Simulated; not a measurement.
**KB5F: a trial structure relaxed**

Aim: relax a trial structure of KB5F and see where it ends.

Computed with an electronic-structure code (DFT PBE, scalar-relativistic, plane waves, PAW, unless a step's input says otherwise).

### 1 The system as given

The structure is tetragonal, space group P4/mmm (No. 123). Conventional cell: a = 3.530 Å, b = 3.530 Å, c = 6.285 Å, α = 90.00°, β = 90.00°, γ = 90.00°. K (site symmetry 4/mmm) is surrounded by 12 B at 2.50 to 2.55 Å. B (site symmetry 4/mmm) has 4 K at 2.50 Å and 8 B at 2.55 Å as nearest neighbours. B (site symmetry 2mm) is surrounded by 2 F at 2.20 Å and 7 B at 2.50 to 2.62 Å and 2 K at 2.55 Å. Around F (site symmetry 4/mmm) lie 8 B at 2.20 Å.

Coordinates:

```
K B F
1.0
     3.52978    0.00000    0.00000
     0.00000    3.52978    0.00000
     0.00000    0.00000    6.28488
K B F
1 5 1
Cartesian
  0.0000 0.0000 0.0000
  1.7649 1.7649 0.0000
  0.0000 1.7649 1.8347
  0.0000 1.7649 4.4501
  1.7649 0.0000 4.4501
  1.7649 0.0000 1.8347
  1.7649 1.7649 3.1424
```

A structure generator made this guess: species swapped into a database cell of MgPPt5 (P4/mmm, No. 123), with K on the Mg sites, F on the P sites and B on the Pt sites. The dimensions are guesses.

### 2 The guess as it stands, on a coarse mesh

input.yaml reads:

```yaml
crystal:
  lattice:
    - [3.52977877, 0.0, 0.0]
    - [0.0, 3.52977877, 0.0]
    - [0.0, 0.0, 6.28487526]
  atoms:
    - { symbol: K, position: [0.0, 0.0, 0.0] }
    - { symbol: B, position: [0.5, 0.5, 0.0] }
    - { symbol: B, position: [0.0, 0.5, 0.29192758] }
    - { symbol: B, position: [0.0, 0.5, 0.70807242] }
    - { symbol: B, position: [0.5, 0.0, 0.70807242] }
    - { symbol: B, position: [0.5, 0.0, 0.29192758] }
    - { symbol: F, position: [0.5, 0.5, 0.5] }
basis:
  ecutwfc: 420
kpoints:
  mp_grid: { grid: [6, 6, 4] }
hamiltonian:
  xc: pbe
scf:
  occupations: { method: gaussian, width: 0.1 }
  lower_state_search: "off"
output:
  forces: true
  stress: true
  eigenvalues: true
```

Command:

```console
$ dft run input.yaml --threads 1 --pin off --max-ram 2048MiB --backend cpu --events-out ev --progress --plain --runs-dir out
```

The program printed, shortened:

```text
[...]
SCF converged after 7 iterations
Free energy (F): -3106.143277 eV
[...]
E sigma→0 (E₀):  -3106.138715 eV
Entropy (-TS):   -0.009123 eV (-1.303 meV/atom)
Fermi energy:    6.888850 eV
[...]
--- Forces (eV/Å), atoms counted from 1 ---
  atom   1  K     -0.00000000     0.00000000     0.00000000
  atom   2  B      0.00000000     0.00000000     0.00000000
  atom   3  B      0.00000000     0.00000000    -0.06543271
  atom   4  B      0.00000000     0.00000000     0.06543271
  atom   5  B      0.00000000     0.00000000     0.06543271
  atom   6  B      0.00000000     0.00000000    -0.06543271
  atom   7  F      0.00000000     0.00000000     0.00000000
[...]
--- Stress (GPa, compression-positive) ---
        2.344900       0.000000       0.000000
        0.000000       2.344900       0.000000
        0.000000       0.000000       7.658546
  P = ⅓ Tr σ = 4.1161 GPa (41.161 kbar)
--- Band table (eV; the first three rows and the last of 30) ---
  k-point 0: bands = ["-21.5292", "-17.7568", "-6.1468", "-5.2237", "-5.2237", "-2.3322", "-1.4882", "0.3316", "0.3316", "1.7338", "3.1528", "4.9924", "6.4177", "6.4177", "7.1323", "7.1323", "7.3348", "7.5184", "8.2496", "8.4686", "10.2267", "10.2267", "12.7990"]
[...]
```

Run time: 3.2 s. Hardware: 1 thread of Arm Neoverse V2, shared host; peak memory 0.33 GiB.

The probe gives pressure 4.1 GPa, largest force 0.07 eV/Å, gap on this mesh none (metal). A cheap, loose relaxation comes first.

### 3 Spin check on a coarse mesh

Changes to input.yaml since step 2:

```diff
@@ -12,3 +12,3 @@
     - { symbol: B, position: [0.5, 0.0, 0.29192758] }
-    - { symbol: F, position: [0.5, 0.5, 0.5] }
+    - { symbol: F, position: [0.5, 0.5, 0.5], spin: 1.0 }
 basis:
@@ -26 +26,4 @@
   eigenvalues: true
+  populations: true
+magnetization:
+  spin_polarized: true
```

Command:

```console
$ dft run input.yaml --threads 1 --pin off --max-ram 2048MiB --backend cpu --events-out ev --progress --plain --runs-dir out
```

The program printed, shortened:

```text
[...]
SCF converged after 15 iterations
Magnetization: -0.0000 μB (15.5000 up, 15.5000 down)
Absolute magnetization: 0.0000 μB (∫|ρ↑−ρ↓|, with the PAW one-centre terms)
Spin contamination: 0.0000 ħ² per cell (⟨S²⟩ above its minimum at these occupations)
[...]
Free energy (F): -3106.143277 eV
[...]
E sigma→0 (E₀):  -3106.138715 eV
Entropy (-TS):   -0.009123 eV (-1.303 meV/atom)
Fermi energy:    6.888826 eV
[...]
  P = ⅓ Tr σ = 4.1160 GPa (41.160 kbar)
--- Band table (eV; the first three rows and the last of 60) ---
[... band rows left out ...]
[...]
--- Löwdin populations: 7 sites ---
  site symbol       q [e]    m [muB]
     0      K      8.0614     0.0000
     1      B      3.3259    -0.0000
     2      B      3.0387     0.0000
     3      B      3.0387     0.0000
     4      B      3.0387     0.0000
     5      B      3.0387     0.0000
     6      F      7.2045    -0.0000
  spilling = 0.008171 (of n_electrons = 31.000000)
```

It took 10 s on 1 thread of Arm Neoverse V2, shared host; peak memory 0.37 GiB.

Per atom:

```tsv
atom	Löwdin electrons
K1	8.06
B2	3.33
B3	3.04
B4	3.04
B5	3.04
B6	3.04
F7	7.20
```

The Löwdin counts miss 0.25 of the 31 electrons, which the atomic orbitals do not span, so they are no charges.

The same cell is solved with trial moments on F. The largest site moment that stays is 0.00 μB and the cell's total 0.00 μB. The workflow keeps spin only above 0.25 μB on a site, so the next run goes without spin.

(Part 1 of 3 ends here.)
